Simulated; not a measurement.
**TiAl₂: energy over volume and cell shape**

Aim: map the energy of TiAl₂ (Cmmm, No. 65; 6 atoms in the cell) over two coordinates, and find its wells, ridges and stiffness.

Computed with an electronic-structure code (DFT LDA, scalar-relativistic, plane waves, PAW, unless a step's input says otherwise).

18 further runs of the same task are left out: 1 for a known fault of the program, 17 set aside as unsound or not needed.

### Step 1. Starting point

It takes space group Cmmm (No. 65, orthorhombic). The conventional cell has a = 3.959 Å, b = 12.094 Å, c = 4.032 Å, α = 90.00°, β = 90.00°, γ = 90.00°. Around Ti (site symmetry m2m) lie 10 Al at 2.68 to 2.92 Å. Al (site symmetry mmm) has 4 Ti at 2.68 Å and 8 Al at 2.83 to 2.93 Å as nearest neighbours. Al (site symmetry m2m) is surrounded by 6 Al at 2.67 to 2.93 Å and 6 Ti at 2.84 to 2.92 Å. Al (site symmetry mmm) is surrounded by 4 Ti at 2.70 Å and 8 Al at 2.83 to 2.91 Å.

As a file:

```cif
data_structure
_symmetry_space_group_name_H-M 'Cmmm'
_symmetry_Int_Tables_number 65
_cell_length_a 3.9591
_cell_length_b 12.0944
_cell_length_c 4.0315
_cell_angle_alpha 90.000
_cell_angle_beta 90.000
_cell_angle_gamma 90.000
_cell_volume 193.04
loop_
_atom_site_label
_atom_site_type_symbol
_atom_site_symmetry_multiplicity
_atom_site_Wyckoff_symbol
_atom_site_fract_x
_atom_site_fract_y
_atom_site_fract_z
_atom_site_occupancy
Ti1 Ti 4 i 0.50000 0.85100 0.00000 1
Al1 Al 2 a 0.00000 0.00000 0.00000 1
Al2 Al 4 j 0.50000 0.67600 0.50000 1
Al3 Al 2 c 0.50000 0.00000 0.50000 1
```

Source of the structure: the Crystallography Open Database.

### Step 2. Quick check of gap, pressure and forces

Input file input.yaml:

```yaml
crystal:
  lattice:
    - [1.97955, -6.0472, 0.0]
    - [1.97955, 6.0472, 0.0]
    - [0.0, 0.0, 4.0315]
  atoms:
    - { symbol: Ti, position: [0.649, 0.351, 0.0] }
    - { symbol: Ti, position: [0.351, 0.649, 0.0] }
    - { symbol: Al, position: [0.0, 0.0, 0.0] }
    - { symbol: Al, position: [0.824, 0.176, 0.5] }
    - { symbol: Al, position: [0.176, 0.824, 0.5] }
    - { symbol: Al, position: [0.5, 0.5, 0.5] }
basis:
  ecutwfc: 520.0
kpoints:
  mp_grid: { grid: [6, 6, 4] }
hamiltonian:
  xc: lda
  pseudopotentials: { kind: paw, paw: { folder: soft_1 } }
scf:
  occupations: { method: gaussian, width: 0.1 }
output:
  forces: true
  stress: true
  eigenvalues: true
```

Started as:

```
dft run input.yaml --threads 4 --pin off --max-ram 8192MiB --backend cpu --events-out ev --progress --plain --runs-dir out
```

The log of the run (excerpt; [...] marks lines left out):

```text
Warning: <dir> the record states the generating functional pbe (its physics header spells it `PBE`), which answers neither for hamiltonian.xc's functional nor for the lda family's — results may be inconsistent (PPs are generated against a specific XC)
[...]
Warning: RAYON_NUM_THREADS=4 ignored (pool sized by the plan → 4); use --threads N
[...]
Pseudopotentials: kind: paw
Pseudopotential: Ti, paw, valence charge 12, recommended cutoff 420 eV (normal), <dir>
Pseudopotential: Al, paw, valence charge 3, recommended cutoff 420 eV (normal), <dir>
Functional definition: SPW92
[...]
Crystal: 6 atoms, lattice volume = 96.520 Å³
Basis set: ecut = 520 eV, 2611 PW (Γ)
Bands: 24, of which v1, the nominal top of the filled ones, is band 18 counted from 1 (17 counted from 0)
Symmetry: 8 space group operations
[...]
SCF converged after 8 iterations
Free energy (F): -6954.621133 eV
[...]
E sigma→0 (E₀):  -6954.612793 eV
Entropy (-TS):   -0.016682 eV (-2.780 meV/atom)
Fermi energy:    9.820001 eV
[...]
--- Forces (eV/Å), atoms counted from 1 ---
  atom   1  Ti    -0.00000000    -0.84874259     0.00000000
  atom   2  Ti     0.00000000     0.84874259     0.00000000
  atom   3  Al    -0.00000000     0.00000000     0.00000000
  atom   4  Al     0.00000000    -0.10638408     0.00000000
  atom   5  Al    -0.00000000     0.10638408     0.00000000
  atom   6  Al    -0.00000000     0.00000000     0.00000000
[...]
--- Stress (GPa, compression-positive) ---
       -6.062435      -0.000000       0.000000
       -0.000000      -4.259552       0.000000
        0.000000       0.000000      -7.224805
  P = ⅓ Tr σ = -5.8489 GPa (-58.489 kbar)
--- Band table (eV; the first three rows and the last of 39) ---
[... band rows left out ...]
[...]
```

Run time: 3.1 s. Hardware: 4 threads of Arm Neoverse V1, shared host; peak memory 0.46 GiB.

From the probe: pressure -5.8 GPa, largest force 0.85 eV/Å, gap on this mesh none (metal). With stress or forces this large, a rough relaxation on a coarse mesh goes ahead of the careful one.

### Step 3. Rough relaxation on the coarse mesh

input.yaml, as its differences from that of step 2:

```diff
@@ -15,3 +15,3 @@
 kpoints:
-  mp_grid: { grid: [6, 6, 4] }
+  mp_grid: { grid: [6, 6, 6] }
 hamiltonian:
@@ -25 +25,6 @@
   eigenvalues: true
+relax:
+  adjacent_minimum: "off"
+  f_tol: 0.05
+  max_steps: 80
+  cell: { stress_tol: 0.5 }
```

Started as:

```
dft run input.yaml --threads 4 --pin off --max-ram 8192MiB --backend cpu --events-out ev --progress --plain --runs-dir out
```

The log of the run:

```text
Warning: <dir> the record states the generating functional pbe (its physics header spells it `PBE`), which answers neither for hamiltonian.xc's functional nor for the lda family's — results may be inconsistent (PPs are generated against a specific XC)
Warning: <dir> the record states the generating functional pbe (its physics header spells it `PBE`), which answers neither for hamiltonian.xc's functional nor for the lda family's — results may be inconsistent (PPs are generated against a specific XC)
Warning: RAYON_NUM_THREADS=4 ignored (pool sized by the plan → 4); use --threads N
Engine: dft, aarch64-unknown-linux-gnu
[... 4 set-up lines as earlier in the session ...]
  exchange = slater_x
  correlation = pw_c
Crystal: 6 atoms, lattice volume = 96.520 Å³
Basis set: ecut = 520 eV, 2611 PW (Γ)
Bands: 24, of which v1, the nominal top of the filled ones, is band 18 counted from 1 (17 counted from 0)
[... 1 set-up line as earlier in the session ...]
Space group: Cmmm (ITA 65), of the structure as read, at distance tolerance 4.6e-5 Å
k-points: 52 of 216
Non-local potential: Ti, projectors of the file, l = 0: 3, l = 1: 2, l = 2: 3, l = 3: 1
Non-local potential: Al, projectors of the file, l = 0: 2, l = 1: 2, l = 2: 1
PAW form: soft (Blöchl's): semilocal exchange-correlation on the pseudo side does not see the compensation charge
PAW frozen core: Ti, regenerated for the run's functional, and the local potential with it (the file was generated under x = pbe(κ = 0.804, μ = 0.2195149727645171), c = pbe(β = 0.06672455060314922))
PAW frozen core: Al, regenerated for the run's functional, and the local potential with it (the file was generated under x = pbe(κ = 0.804, μ = 0.2195149727645171), c = pbe(β = 0.06672455060314922))
PAW one-centre angular grid: Ti, 590 points (default); XC on 64 Gauss nodes
PAW one-centre angular grid: Al, 110 points (default); XC on 64 Gauss nodes
Initial density: superposition of atomic densities (chi_scale 0.1, normalization cell, long waves kept (reshape's long-wave potential 0.00 eV rms))
Initial wavefunctions: pseudopotential atomic-orbital guess
Functional: x = slater, c = lda
SCF iter   1: F=—  HF=-6955.289940 eV  |F-HF|=—  |Δ(HF+E_count)|=         —  Δρ=3.33e-2  dr2=1.28e0  ethr=3.10e-3  ⟨swp⟩=5.9  Hψ=5655  notcnv=0
preconditioner: auto → Kerker (q_TF=auto, 2.315 Å⁻¹)  [metal: Δε(μ)=0.023 eV  Ē_g=4.732 eV  σ=0.100 eV  W_gap=0.13  n_scr=26 (ndim 8)  ℏωp=16.9 eV  f_vac=0.000  D(μ)=3.09/eV (n_scr^D=26)]
SCF iter   2: F=—  HF=-6954.886088 eV  |F-HF|=—  |Δ(HF+E_count)|=   4.04e-1  Δρ=1.90e-2  dr2=5.44e-1  ethr=3.10e-3  ⟨swp⟩=2.0  Hψ=1895  notcnv=0  defer=63
SCF iter   3: F=—  HF=-6954.642894 eV  |F-HF|=—  |Δ(HF+E_count)|=   2.43e-1  Δρ=4.23e-3  dr2=2.32e-2  ethr=1.51e-3  ⟨swp⟩=2.1  Hψ=1940  notcnv=0  defer=65
SCF iter   4: F=—  HF=-6954.632741 eV  |F-HF|=—  |Δ(HF+E_count)|=   1.02e-2  Δρ=8.71e-4  dr2=5.26e-4  ethr=6.44e-5  ⟨swp⟩=2.1  Hψ=2127  notcnv=0  defer=62
SCF iter   5: F=—  HF=-6954.632648 eV  |F-HF|=—  |Δ(HF+E_count)|=   9.24e-5  Δρ=2.00e-4  dr2=4.69e-5  ethr=1.46e-6  ⟨swp⟩=2.1  Hψ=1651  notcnv=0  defer=62
SCF iter   6: F=—  HF=-6954.632619 eV  |F-HF|=—  |Δ(HF+E_count)|=   2.89e-5  Δρ=3.66e-5  dr2=1.22e-6  ethr=1.30e-7  ⟨swp⟩=2.1  Hψ=1575  notcnv=0  defer=61
SCF iter   7: F=—  HF=-6954.632619 eV  |F-HF|=—  |Δ(HF+E_count)|=   1.56e-7  Δρ=9.86e-6  dr2=1.24e-7  ethr=2.78e-10  ⟨swp⟩=9.1  Hψ=5505  notcnv=0
SCF iter   8: F=-6954.632619 eV  HF=-6954.632619 eV  |F-HF|=3.45e-9  |Δ(HF+E_count)|=   2.28e-8  Δρ=2.07e-6  dr2=4.41e-9  ethr=2.78e-10  ⟨swp⟩=3.9  Hψ=3507  notcnv=0
SCF 1 converged in 8 iterations: F = -6954.632619 eV  dr2 = 4.41e-9
relax step   1: F+E_penalty+E_count = -6954.63261926 eV  Δ(F+E_penalty+E_count) = +0.000e0 eV  max|allowed force component| = 7.505e-1 eV/Å  Δτ_max = 0.0000 Å  P = -5.864 GPa  Ω = 96.520 Å³  (8 SCF iters, dr2 threshold 1.00e-7 eV, accepted)
Crystal: 6 atoms, lattice volume = 85.474 Å³
Basis set: ecut = 520 eV, 2301 PW (Γ)
Initial density: handed on by an earlier stage of this run
Initial wavefunctions: those handed on with the density
SCF iter   1: F=—  HF=-6954.828809 eV  |F-HF|=—  |Δ(HF+E_count)|=         —  Δρ=2.36e-2  dr2=1.36e0  ethr=3.10e-3  ⟨swp⟩=6.5  Hψ=5604  notcnv=0
preconditioner: auto → Kerker (q_TF=auto, 2.362 Å⁻¹)  [metal: Δε(μ)=0.024 eV  Ē_g=5.023 eV  σ=0.100 eV  W_gap=0.13  n_scr=18 (ndim 8)  ℏωp=18.0 eV  f_vac=0.000  D(μ)=3.60/eV (n_scr^D=30)]
SCF iter   2: F=—  HF=-6954.649326 eV  |F-HF|=—  |Δ(HF+E_count)|=   1.79e-1  Δρ=1.28e-2  dr2=5.11e-1  ethr=3.10e-3  ⟨swp⟩=1.5  Hψ=1697  notcnv=0  defer=13
SCF iter   3: F=—  HF=-6954.542254 eV  |F-HF|=—  |Δ(HF+E_count)|=   1.07e-1  Δρ=1.46e-3  dr2=3.27e-3  ethr=1.42e-3  ⟨swp⟩=2.0  Hψ=1828  notcnv=0  defer=53
SCF iter   4: F=—  HF=-6954.541488 eV  |F-HF|=—  |Δ(HF+E_count)|=   7.66e-4  Δρ=5.79e-4  dr2=3.13e-4  ethr=9.07e-6  ⟨swp⟩=2.4  Hψ=2094  notcnv=0  defer=50
SCF iter   5: F=—  HF=-6954.541372 eV  |F-HF|=—  |Δ(HF+E_count)|=   1.16e-4  Δρ=1.37e-4  dr2=2.21e-5  ethr=8.68e-7  ⟨swp⟩=2.0  Hψ=1602  notcnv=0  defer=50
SCF iter   6: F=—  HF=-6954.541367 eV  |F-HF|=—  |Δ(HF+E_count)|=   4.40e-6  Δρ=3.48e-5  dr2=1.18e-6  ethr=6.13e-8  ⟨swp⟩=2.2  Hψ=1771  notcnv=0  defer=50
SCF iter   7: F=-6954.541367 eV  HF=-6954.541367 eV  |F-HF|=1.58e-8  |Δ(HF+E_count)|=   3.66e-7  Δρ=5.10e-6  dr2=2.70e-8  ethr=1.67e-9  ⟨swp⟩=8.3  Hψ=5197  notcnv=0
SCF 2 converged in 7 iterations: F = -6954.541367 eV  dr2 = 2.70e-8
relax step   2: F+E_penalty+E_count = -6954.54136687 eV  Δ(F+E_penalty+E_count) = +9.125e-2 eV  max|allowed force component| = 1.565e0 eV/Å  Δτ_max = 0.1971 Å  P = +8.490 GPa  Ω = 85.474 Å³  energy of the carried Pulay correction = +8.998e-4 eV  (7 SCF iters, dr2 threshold 6.00e-7 eV, rejected (line search))
Crystal: 6 atoms, lattice volume = 91.820 Å³
Basis set: ecut = 520 eV, 2503 PW (Γ)
iter 1 solved again at ethr=2.00e-3 eV; its pass at ethr=3.10e-3 eV (dr2=7.19e-1 eV) is discarded
SCF iter   1: F=—  HF=-6954.964933 eV  |F-HF|=—  |Δ(HF+E_count)|=         —  Δρ=1.64e-2  dr2=7.23e-1  ethr=2.00e-3  ⟨swp⟩=1.0  Hψ=7271  notcnv=0
preconditioner: auto → Kerker (q_TF=auto, 2.334 Å⁻¹)  [metal: Δε(μ)=0.032 eV  Ē_g=4.892 eV  σ=0.100 eV  W_gap=0.18  n_scr=26 (ndim 8)  ℏωp=17.3 eV  f_vac=0.000  D(μ)=3.39/eV (n_scr^D=26)]
SCF iter   2: F=—  HF=-6954.872937 eV  |F-HF|=—  |Δ(HF+E_count)|=   9.20e-2  Δρ=8.55e-3  dr2=2.55e-1  ethr=2.00e-3  ⟨swp⟩=2.0  Hψ=1546  notcnv=0
SCF iter   3: F=—  HF=-6954.820600 eV  |F-HF|=—  |Δ(HF+E_count)|=   5.23e-2  Δρ=1.31e-3  dr2=6.00e-3  ethr=7.10e-4  ⟨swp⟩=2.0  Hψ=1913  notcnv=0
SCF iter   4: F=—  HF=-6954.819302 eV  |F-HF|=—  |Δ(HF+E_count)|=   1.30e-3  Δρ=4.41e-4  dr2=1.70e-4  ethr=1.67e-5  ⟨swp⟩=2.4  Hψ=2027  notcnv=0  defer=1
SCF iter   5: F=—  HF=-6954.819263 eV  |F-HF|=—  |Δ(HF+E_count)|=   3.88e-5  Δρ=1.05e-4  dr2=1.03e-5  ethr=4.71e-7  ⟨swp⟩=2.1  Hψ=1628  notcnv=0  defer=1
SCF iter   6: F=—  HF=-6954.819260 eV  |F-HF|=—  |Δ(HF+E_count)|=   3.71e-6  Δρ=2.43e-5  dr2=5.47e-7  ethr=2.86e-8  ⟨swp⟩=2.2  Hψ=1921  notcnv=0  defer=1
SCF iter   7: F=—  HF=-6954.819237 eV  |F-HF|=—  |Δ(HF+E_count)|=   2.26e-5  Δρ=4.00e-6  dr2=1.18e-8  ethr=1.52e-9  ⟨swp⟩=2.0  Hψ=1952  notcnv=0  defer=1
SCF iter   8: F=-6954.819237 eV  HF=-6954.819237 eV  |F-HF|=2.58e-10  |Δ(HF+E_count)|=   1.16e-9  Δρ=7.75e-7  dr2=4.49e-10  ethr=1.67e-11  ⟨swp⟩=7.4  Hψ=4601  notcnv=0
SCF 3 converged in 8 iterations: F = -6954.819237 eV  dr2 = 4.49e-10
relax step   3: F+E_penalty+E_count = -6954.81923713 eV  Δ(F+E_penalty+E_count) = -1.866e-1 eV  max|allowed force component| = 1.452e-1 eV/Å  Δτ_max = 0.0712 Å  P = -1.300 GPa  Ω = 91.820 Å³  energy of the carried Pulay correction = +3.652e-4 eV  (8 SCF iters, accepted)
Crystal: 6 atoms, lattice volume = 90.546 Å³
Basis set: ecut = 520 eV, 2455 PW (Γ)
iter 1 solved again at ethr=2.91e-5 eV; its pass at ethr=3.10e-3 eV (dr2=1.05e-2 eV) is discarded
SCF iter   1: F=—  HF=-6954.829269 eV  |F-HF|=—  |Δ(HF+E_count)|=         —  Δρ=2.35e-3  dr2=1.07e-2  ethr=2.91e-5  ⟨swp⟩=1.0  Hψ=6925  notcnv=0
preconditioner: auto → Kerker (q_TF=auto, 2.340 Å⁻¹)  [metal: Δε(μ)=0.006 eV  Ē_g=4.867 eV  σ=0.100 eV  W_gap=0.04  n_scr=18 (ndim 8)  ℏωp=17.5 eV  f_vac=0.000  D(μ)=3.21/eV (n_scr^D=26)]
SCF iter   2: F=—  HF=-6954.827697 eV  |F-HF|=—  |Δ(HF+E_count)|=   1.57e-3  Δρ=1.23e-3  dr2=4.04e-3  ethr=2.91e-5  ⟨swp⟩=1.0  Hψ=1250  notcnv=0
SCF iter   3: F=—  HF=-6954.826764 eV  |F-HF|=—  |Δ(HF+E_count)|=   9.34e-4  Δρ=1.64e-4  dr2=6.88e-5  ethr=1.12e-5  ⟨swp⟩=2.0  Hψ=1599  notcnv=0
SCF iter   4: F=—  HF=-6954.826725 eV  |F-HF|=—  |Δ(HF+E_count)|=   3.82e-5  Δρ=6.31e-5  dr2=3.21e-6  ethr=1.91e-7  ⟨swp⟩=2.0  Hψ=1701  notcnv=0
iter 5 did not close the SCF: its close was put off for the readings that it lacked (scf_convergence_deferred on its scf_iter line)
SCF iter   5: F=-6954.826724 eV  HF=-6954.826725 eV  |F-HF|=2.36e-7  |Δ(HF+E_count)|=   7.06e-7  Δρ=1.73e-5  dr2=2.86e-7  ethr=8.92e-9  ⟨swp⟩=2.1  Hψ=1711  notcnv=0
SCF iter   6: F=-6954.826725 eV  HF=-6954.826725 eV  |F-HF|=6.49e-9  |Δ(HF+E_count)|=   6.47e-8  Δρ=3.65e-6  dr2=1.29e-8  ethr=7.96e-10  ⟨swp⟩=2.2  Hψ=4483  notcnv=0
SCF 4 converged in 6 iterations: F = -6954.826725 eV  dr2 = 1.29e-8
relax step   4: F+E_penalty+E_count = -6954.82672453 eV  Δ(F+E_penalty+E_count) = -7.487e-3 eV  max|allowed force component| = 3.350e-2 eV/Å  Δτ_max = 0.0191 Å  P = +0.241 GPa  Ω = 90.546 Å³  energy of the carried Pulay correction = +4.685e-4 eV  (6 SCF iters, dr2 threshold 6.00e-7 eV, accepted)
Initial wavefunctions: pseudopotential atomic-orbital guess (no wavefunctions were taken with the density)
iter 1 solved again at ethr=9.36e-8 eV; its pass at ethr=3.10e-3 eV (dr2=3.37e-5 eV) is discarded
SCF iter   1: F=—  HF=-6954.826305 eV  |F-HF|=—  |Δ(HF+E_count)|=         —  Δρ=3.57e-5  dr2=1.13e-7  ethr=9.36e-8  ⟨swp⟩=3.0  Hψ=8923  notcnv=0
preconditioner: auto → Kerker (q_TF=auto, 2.340 Å⁻¹)  [metal: Δε(μ)=0.018 eV  Ē_g=4.873 eV  σ=0.100 eV  W_gap=0.10  n_scr=18 (ndim 8)  ℏωp=17.5 eV  f_vac=0.000  D(μ)=3.23/eV (n_scr^D=26)]
SCF iter   2: F=—  HF=-6954.826284 eV  |F-HF|=—  |Δ(HF+E_count)|=   2.04e-5  Δρ=1.88e-5  dr2=3.47e-8  ethr=3.15e-10  ⟨swp⟩=2.0  Hψ=1465  notcnv=0
iter 3 did not close the SCF: its close was put off for the readings that it lacked (scf_convergence_deferred on its scf_iter line)
SCF iter   3: F=-6954.826284 eV  HF=-6954.826284 eV  |F-HF|=6.66e-10  |Δ(HF+E_count)|=   6.09e-8  Δρ=9.72e-7  dr2=9.55e-10  ethr=9.64e-11  ⟨swp⟩=2.3  Hψ=1706  notcnv=0
iter 4 did not close the SCF: its close was put off for the readings that it lacked (scf_convergence_deferred on its scf_iter line)
SCF iter   4: F=-6954.826284 eV  HF=-6954.826284 eV  |F-HF|=5.46e-11  |Δ(HF+E_count)|=  1.25e-10  Δρ=3.44e-7  dr2=1.26e-10  ethr=2.65e-12  ⟨swp⟩=2.0  Hψ=1502  notcnv=0
iter 5 did not close the SCF: its close was put off for the readings that it lacked (scf_convergence_deferred on its scf_iter line)
SCF iter   5: F=-6954.826284 eV  HF=-6954.826284 eV  |F-HF|=3.64e-12  |Δ(HF+E_count)|=  3.00e-11  Δρ=5.49e-8  dr2=3.12e-12  ethr=1.00e-12  ⟨swp⟩=1.0  Hψ=1249  notcnv=0
SCF iter   6: F=-6954.826284 eV  HF=-6954.826284 eV  |F-HF|=0.00e0  |Δ(HF+E_count)|=    0.00e0  Δρ=1.22e-8  dr2=1.78e-13  ethr=1.00e-12  ⟨swp⟩=1.0  Hψ=2704  notcnv=0
SCF 5 converged in 6 iterations: F = -6954.826284 eV  dr2 = 1.78e-13
relax step   5: F+E_penalty+E_count = -6954.82628433 eV  Δ(F+E_penalty+E_count) = +4.402e-4 eV  max|allowed force component| = 3.337e-2 eV/Å  Δτ_max = 0.0000 Å  P = +0.241 GPa  Ω = 90.546 Å³  stress off target by 2.57e-1 GPa  SCF on the basis re-selected at this cell (its energy is not comparable with the rows above)  (6 SCF iters)
basis re-selected at this cell: Δ(F+E_penalty+E_count) = +4.402e-4 eV, ΔP = -0.001 GPa vs the last step (what re-selecting the basis moved, of the pressure what is left beyond the Pulay correction that the steps carried, after the strain that the cell walked since its last selection, with what the two solves' SCF thresholds leave and, on support functions, any second-order correction that the steps lacked; it is no measure of the basis error at this ecutwfc). This SCF's stress stands 2.57e-1 GPa from its target on what of the cell is left free (relax.cell.stress_tol is 5.00e-1 GPa) and its largest allowed force component is 3.34e-2 eV/Å (relax.f_tol is 5.00e-2 eV/Å): within both
SCF converged after 6 iterations
Free energy (F): -6954.826284 eV
Harris-Foulkes:  -6954.826284 eV  (|F-HF|=0.00e0)
Internal energy: -6954.810134 eV  (E = F + TS)
E sigma→0 (E₀):  -6954.818209 eV
Entropy (-TS):   -0.016150 eV (-2.692 meV/atom)
Fermi energy:    10.654706 eV
--- Per-component energies (eV) ---
  E_band       = -301.230766
  E_kinetic    = 660.647937
  E_local      = -2423.414911  (includes V_loc(G=0)·N_el)
  E_nonlocal   = 176.142875
  E_hartree    = 1032.482048
  E_xc         = -383.774207
  E_vxc        = -412.984806  (∫ρ·V_xc dr)
  E_paw        = -3770.482171  (= ΣΔE_a)
  E_vpaw       = -366.585891  (= ΣTr[D̂ρ^β])
  E_aug_tail   = -0.000047  (compensation charges beyond the density's cutoff)
  E_ewald      = -2247.286427
  E_core_change = 0.874768  (= ΣΔE_core)
  E_smearing   = -0.016150  (= −TS)
  E_closure    = -0.000000  (closes the sum)
  Σ components = -6954.826284   (vs F -6954.826284, Δ=0.00e0)
--- Forces (eV/Å), atoms counted from 1 ---
  atom   1  Ti     0.00000000     0.03336832    -0.00000000
  atom   2  Ti     0.00000000    -0.03336832     0.00000000
  atom   3  Al     0.00000000     0.00000000     0.00000000
  atom   4  Al     0.00000000    -0.01179753     0.00000000
  atom   5  Al    -0.00000000     0.01179753    -0.00000000
  atom   6  Al    -0.00000000    -0.00000000     0.00000000
  max |Σ_I F_I| component: 1.73e-18 eV/Å
--- Stress (GPa, compression-positive) ---
        0.230939      -0.000000       0.000000
       -0.000000       0.233849       0.000000
        0.000000       0.000000       0.257494
  P = ⅓ Tr σ = 0.2408 GPa (2.408 kbar)
--- Band table (eV; the first three rows and the last of 52) ---
  k-point 0: bands = ["-45.3404", "-45.3033", "-22.0262", "-21.9957", "-21.9864", "-21.9645", "-21.8494", "-21.8054", "0.4099", "4.5164", "4.5959", "8.3695", "8.7673", "8.8498", "9.0395", "9.9421", "10.1130", "10.1432", "11.0088", "11.2211", "11.5601", "11.6711", "11.7041", "13.7412"]
  k-point 1: bands = ["-45.3402", "-45.3030", "-22.0325", "-21.9949", "-21.9913", "-21.9641", "-21.8490", "-21.8050", "0.6833", "4.6354", "4.8483", "6.7443", "8.7756", "8.9892", "9.1676", "9.7927", "10.0021", "10.6424", "10.8162", "10.9796", "11.3823", "11.8119", "12.6361", "13.8016"]
  k-point 2: bands = ["-45.3396", "-45.3026", "-22.0450", "-22.0013", "-21.9933", "-21.9632", "-21.8484", "-21.8043", "1.4676", "4.5340", "5.2014", "5.5559", "8.0803", "8.4342", "9.2511", "9.5062", "10.5851", "10.6702", "10.8350", "11.1582", "11.4367", "11.9761", "12.8756", "12.9925"]
  k-point 51: bands = ["-45.3384", "-45.3034", "-22.0486", "-22.0089", "-21.9732", "-21.9643", "-21.8465", "-21.8238", "2.8936", "3.5679", "3.8483", "5.7532", "8.4076", "8.4721", "8.6174", "9.7851", "10.7119", "11.5219", "11.6137", "12.0605", "12.1667", "12.4567", "12.4685", "12.9312"]
--- Relaxed structure (4 steps of the walk, 3 accepted, 1 SCFs on fresh bases) ---
  F+E_penalty+E_count = -6954.82628433 eV   max|allowed force component| = 3.337e-2 eV/Å   (the final SCF, on the basis selected at the relaxed cell)
  cell:  # Å, volume = 90.5460 Å³
    - [1.9288347997994384, -5.9687512775046985, 3.4720069129397956e-35]
    - [1.9288347997994384, 5.9687512775046985, 7.964077239064564e-34]
    - [8.463266140345148e-34, 2.538979842103545e-34, 3.932425866687268]
  atoms:
    - { symbol: Ti, position: [0.6564681175008746, 0.34353188249912536, -1.0691058840368783e-50] }
    - { symbol: Ti, position: [0.34353188249912536, 0.6564681175008746, 2.1382117680737565e-50] }
    - { symbol: Al, position: [-2.390532637662643e-20, 2.3905326376626034e-20, 0.0] }
    - { symbol: Al, position: [0.8270474070746763, 0.17295259292532367, 0.5] }
    - { symbol: Al, position: [0.17295259292532367, 0.8270474070746763, 0.5] }
    - { symbol: Al, position: [0.5, 0.5, 0.5] }
```

Wall time 15 s (4 threads of Arm Neoverse V1, shared host); peak memory 0.51 GiB.

Step by step:

| step | E - E(step 1) (eV/cell) | largest force component (eV/Å) | pressure (GPa) | volume (Å³) |
| --- | --- | --- | --- | --- |
| 1 | 0.0000 | 0.7505 | -5.86 | 96.52 |
| 2 | 0.0913 | 1.5653 | 8.49 | 85.47 |
| 3 | -0.1866 | 0.1452 | -1.30 | 91.82 |
| 4 | -0.1941 | 0.0335 | 0.24 | 90.55 |
| 5 | -0.1937 | 0.0334 | 0.24 | 90.55 |

Step 1 is the start. Step 5 repeats the geometry before it on a plane-wave basis chosen anew for that cell, so its energy need not be comparable with the rows above. Step 2 was tried and not accepted.

Lengths and angles in the start's conventional setting:

|  | before | after | change |
| --- | --- | --- | --- |
| a (Å) | 3.959 | 3.858 | -2.6 % |
| b (Å) | 12.094 | 11.938 | -1.3 % |
| c (Å) | 4.032 | 3.932 | -2.5 % |
| volume (Å³/atom) | 16.09 | 15.09 | -6.2 % |
| shortest distance (Å) | 2.669 | 2.665 | -0.1 % |
| space group (0.01 Å) | Cmmm | Cmmm | same |

The run keeps the 8 symmetry operations of the start, so it could not have lowered the symmetry.

[end of part 1 of 4]
